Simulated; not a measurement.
**NbC: stress in a strained cell**

NbC is deformed so: zz strain of +1 %. What stress and forces result, by LAPW, PAW and all-electron datasets made for the crystal?

Computed with an electronic-structure code (DFT PBE, scalar-relativistic, unless a step's input says otherwise).

## (1) Starting point

Symmetry: Fm-3m, No. 225, cubic system. The conventional cell has a = 4.400 Å, b = 4.400 Å, c = 4.400 Å, α = 90.00°, β = 90.00°, γ = 90.00°. Nb (site symmetry m-3m) is surrounded by 6 C at 2.20 Å. C (site symmetry m-3m) is surrounded by 6 Nb at 2.20 Å.

As a file:

```xyz
2
Lattice="0.0000 2.2000 2.2000 2.2000 0.0000 2.2000 2.2000 2.2000 0.0000" Properties=species:S:1:pos:R:3 pbc="T T T"
Nb    0.0000    0.0000    0.0000
C     2.2000    2.2000    2.2000
```

Atoms are numbered in the order of the input: Nb1, C2.

## (2) After the deformation

Space group Fm-3m before, I4/mmm after.

## (3) All-electron LAPW

Contents of input.yaml:

```yaml
crystal:
  lattice:
    - [0.0, 2.2, 2.222]
    - [2.2, 0.0, 2.222]
    - [2.2, 2.2, 0.0]
  atoms:
    - { symbol: Nb, position: [0.0, 0.0, 0.0] }
    - { symbol: C, position: [0.5, 0.5, 0.5] }
kpoints:
  mp_grid: { grid: [14, 14, 14] }
  band_path:
    path:
      - [0.0, 0.0, 0.0]
      - [0.0, 0.5, 0.5]
      - [0.25, 0.75, 0.5]
      - [0.0, 0.5, 0.0]
      - [0.0, 0.0, 0.0]
      - [0.5, 0.5, 0.0]
      - [0.3725370062, 0.6274629938, 0.0]
      - [-0.3725370062, 0.3725370062, 0.0]
      - [0.0, 0.0, 0.0]
    npoints: 5
scf:
  occupations: { method: fermi_dirac, width: 0.08 }
hamiltonian:
  xc: pbe
  pseudopotentials: { kind: all_electron, lapw: { basis_error: 0.00025 } }
output:
  forces: true
  stress: true
  eigenvalues: true
```

Launch:

```
$ dft run input.yaml --threads 1 --pin off --max-ram 3072MiB --backend cpu --events-out ev --progress --plain --runs-dir out
```

The program printed, shortened:

```text
LAPW: plane waves up to 9.519 Å⁻¹, error target 2.5e-4 eV per atom; small_component_spin mean_spin; C in spheres of 0.974 Å, 6 of its electrons in bands, Dirac shells []; Nb in spheres of 1.226 Å, 31 of its electrons in bands, Dirac shells []
[...]
Pseudopotentials: kind: all_electron
Pseudopotential: Nb, LAPW, valence charge 31, Koelling and Harmon's equation, gaussian nucleus
Pseudopotential: C, LAPW, valence charge 6, Koelling and Harmon's equation, gaussian nucleus
Functional definition: PBE
[...]
Crystal: 2 atoms, lattice volume = 21.509 Å³
Basis set: ecut = 345.25991873889774 eV, 331 PW (Γ), exchange–correlation at level 2
Bands: 23, of which v1, the nominal top of the filled ones, is band 19 counted from 1 (18 counted from 0)
Symmetry: 16 space group operations
Space group: I4/mmm (ITA 139), of the structure as read, at distance tolerance 2.8e-5 Å
k-points: 244 of 2744
[...]
SCF iter   1: F=—  HF=-104987.317111 eV  |F-HF|=—  |Δ(HF+E_count)|=         —  Δρ=1.84e-1  dr2=9.30e0  ethr=2.52e-2  ⟨swp⟩=2.0  Hψ=35810  notcnv=0
[...]
the basis was enlarged: its passes take 233.3 KiB over the memory plan, 1 of 1 planned eigensolver slots
[...]
SCF iter  10: F=-104983.630616 eV  HF=-104983.630616 eV  |F-HF|=3.20e-10  |Δ(HF+E_count)|=   5.87e-8  Δρ=4.28e-6  dr2=3.62e-9  ethr=7.24e-10  ⟨swp⟩=2.0  Hψ=18273  notcnv=0
[...]
NSCF: frozen V_eff on 41 k-points
SCF converged after 10 iterations
Free energy (F): -104983.630616 eV
[...]
E sigma→0 (E₀):  -104983.623586 eV
Entropy (-TS):   -0.014061 eV (-7.031 meV/atom)
Fermi energy:    21.517248 eV
[...]
--- Forces (eV/Å), atoms counted from 1 ---
  atom   1  Nb    -0.00000000     0.00000000     0.00000000
  atom   2  C      0.00000000     0.00000000    -0.00000000
[...]
--- Stress (GPa, compression-positive) ---
       18.012318       0.000000       0.000000
        0.000000      18.012318       0.000000
        0.000000       0.000000      11.492177
  P = ⅓ Tr σ = 15.8389 GPa (158.389 kbar)
--- Band table (eV; the first three rows and the last of 244) ---
[...]
```

It took 64 s on 1 thread of Intel Xeon Platinum 8375C at 2.90GHz (Ice Lake), shared host; peak memory 0.88 GiB.

Read from it: pressure 15.84 GPa; no gap.

## (4) PAW with frozen cores

Contents of input.yaml:

```yaml
crystal:
  lattice:
    - [0.0, 2.2, 2.222]
    - [2.2, 0.0, 2.222]
    - [2.2, 2.2, 0.0]
  atoms:
    - { symbol: Nb, position: [0.0, 0.0, 0.0] }
    - { symbol: C, position: [0.5, 0.5, 0.5] }
kpoints:
  mp_grid: { grid: [14, 14, 14] }
scf:
  occupations: { method: fermi_dirac, width: 0.08 }
hamiltonian:
  xc: pbe
  pseudopotentials: { kind: paw }
output:
  forces: true
  stress: true
  eigenvalues: true
  efg: { contact_densities: true }
```

Launch:

```
$ dft run input.yaml --threads 1 --pin off --max-ram 3072MiB --backend cpu --events-out ev --progress --plain --runs-dir out
```

The program printed, shortened:

```text
Nb: output.efg is read without spin–orbit coupling, which moves field gradients at and beside such atoms by some per cent and up to a factor of two; PAW files take it under magnetization.noncollinear and magnetization.spin_orbit
[...]
Pseudopotentials: kind: paw
Pseudopotential: Nb, paw, valence charge 13, recommended cutoff 420 eV (normal)
Pseudopotential: C, paw, valence charge 4, recommended cutoff 420 eV (normal)
[... 1 set-up line as earlier in the session ...]
[...]
Crystal: 2 atoms, lattice volume = 21.509 Å³
Basis set: ecut = 420 eV, 411 PW (Γ), exchange–correlation on 48×48×48 points (8 copies of the dense FFT grid, shifted against one another)
Bands: 13, of which v1, the nominal top of the filled ones, is band 9 counted from 1 (8 counted from 0)
[... 2 set-up lines as earlier in the session ...]
k-points: 244 of 2744
[...]
  atom   1  Nb    -0.00000000     0.00000000     0.00000000
  atom   2  C      0.00000000     0.00000000    -0.00000000
[...]
--- Stress (GPa, compression-positive) ---
       18.049255       0.000000       0.000000
        0.000000      18.049255       0.000000
        0.000000       0.000000      11.526164
  P = ⅓ Tr σ = 15.8749 GPa (158.749 kbar)
--- PAW observables at the nuclei: V_zz in 10²¹ V/m², potentials from the cell's mean, atoms counted from 1 ---
  atom   1  Nb V_zz =    +1.912865   η = 0.0000   by run symmetry: allowed
            electrostatic potential = -6145.369731 V   contact ρ = 540910.187363 e/Å³
  atom   2  C  V_zz =    +0.161332   η = 0.0000   by run symmetry: allowed
            electrostatic potential = -427.494432 V   contact ρ = 869.300684 e/Å³
--- Band table (eV; the first three rows and the last of 244) ---
  k-point 0: bands = ["-36.0747", "-11.7690", "-11.7663", "-11.7663", "5.9534", "18.1388", "18.2510", "18.2510", "19.2808", "19.3423", "19.3423", "19.9150", "20.0333", "27.6517", "29.5352", "42.3636", "42.3636"]
[...]
```

Run time: 5.5 s. Hardware: 1 thread of Intel Xeon Platinum 8375C at 2.90GHz (Ice Lake), shared host; peak memory 0.43 GiB.

This run gives: pressure 15.87 GPa; no gap; Vzz Nb1 1.91 (η = 0.00), C2 0.16 (η = 0.00) (10²¹ V/m²).

## (5) Datasets made for this crystal

Edit input.yaml of step 4 so:

```diff
@@ -14,3 +14,3 @@
   xc: pbe
-  pseudopotentials: { kind: paw }
+  pseudopotentials: { kind: all_electron, datasets: crystal }
 output:
```

Launch:

```
$ dft run input.yaml --threads 1 --pin off --max-ram 3072MiB --backend cpu --events-out ev --progress --plain --runs-dir out
```

The program printed, shortened:

```text
[...]
band count auto-derived: 15 (N_el = 17.0; filled up to band 9; 13 by the electrons, moments and atoms)
Nb: output.efg is read without spin–orbit coupling, which moves field gradients at and beside such atoms by some per cent and up to a factor of two; PAW files take it under magnetization.noncollinear and magnetization.spin_orbit
[...]
[... 1 set-up line as earlier in the session ...]
Pseudopotential: Nb, paw, valence charge 13, recommended cutoff 340 eV (normal), Koelling and Harmon's equation, gaussian nucleus
Pseudopotential: C, paw, valence charge 4, recommended cutoff 340 eV (normal), Koelling and Harmon's equation, gaussian nucleus
[... 1 set-up line as earlier in the session ...]
[...]
Crystal: 2 atoms, lattice volume = 21.509 Å³
Basis set: ecut = 340 eV, 315 PW (Γ), exchange–correlation on 40×40×40 points (8 copies of the dense FFT grid, shifted against one another)
[...]
--- Forces (eV/Å), atoms counted from 1 ---
  atom   1  Nb    -0.00000000    -0.00000000     0.00000000
  atom   2  C      0.00000000     0.00000000    -0.00000000
[...]
--- Stress (GPa, compression-positive) ---
       18.013373       0.000000       0.000000
        0.000000      18.013373       0.000000
        0.000000       0.000000      11.493417
  P = ⅓ Tr σ = 15.8401 GPa (158.401 kbar)
--- PAW observables at the nuclei: V_zz in 10²¹ V/m², potentials from the cell's mean, atoms counted from 1 ---
  atom   1  Nb V_zz =    +1.958510   η = 0.0000   by run symmetry: allowed
            electrostatic potential = -6145.420837 V   contact ρ = 540969.955768 e/Å³
  atom   2  C  V_zz =    +0.162249   η = 0.0000   by run symmetry: allowed
            electrostatic potential = -427.499580 V   contact ρ = 869.450323 e/Å³
--- Band table (eV; the first three rows and the last of 244) ---
  k-point 0: bands = ["-34.1914", "-9.8833", "-9.8806", "-9.8806", "7.8394", "20.0231", "20.1354", "20.1354", "21.1646", "21.2261", "21.2261", "21.7978", "21.9161", "29.5525"]
[...]
```

Wall time 20 s (1 thread of Intel Xeon Platinum 8375C at 2.90GHz (Ice Lake), shared host); peak memory 0.64 GiB.

Read from it: pressure 15.84 GPa; no gap; Vzz Nb1 1.96 (η = 0.00), C2 0.16 (η = 0.00) (10²¹ V/m²).

## (6) Side by side

Stress (GPa, compression positive):

| method | xx | yy | zz | yz | xz | xy |
| --- | --- | --- | --- | --- | --- | --- |
| LAPW | 18.01 | 18.01 | 11.49 | 0.00 | 0.00 | 0.00 |
| PAW | 18.05 | 18.05 | 11.53 | 0.00 | 0.00 | 0.00 |
| crystal datasets | 18.01 | 18.01 | 11.49 | 0.00 | 0.00 | 0.00 |

| method | pressure (GPa) | Vzz Nb1 (10²¹ V/m²) | Vzz C2 (10²¹ V/m²) | SCF cycles, all passes |
| --- | --- | --- | --- | --- |
| LAPW | 15.84 | – | – | 10 |
| PAW | 15.87 | 1.91 | 0.16 | 6 |
| crystal datasets | 15.84 | 1.96 | 0.16 | 9 |

## (7) What came out

```
                                 quantity                                              value
                                 pressure  LAPW 15.84, PAW 15.87, crystal datasets 15.84 GPa
largest shear or deviatoric stress (LAPW)                                           4.35 GPa
```

**Reading.** The largest part of the stress beyond the pressure is 4.35 GPa in size, in the zz component; the atoms are carried along and not relaxed. No run of the undeformed cell stands beside it, so the pressure holds what the given cell had before the change. PAW: stress within 0.04 GPa of LAPW. Crystal datasets: stress within 0.01 GPa of LAPW.
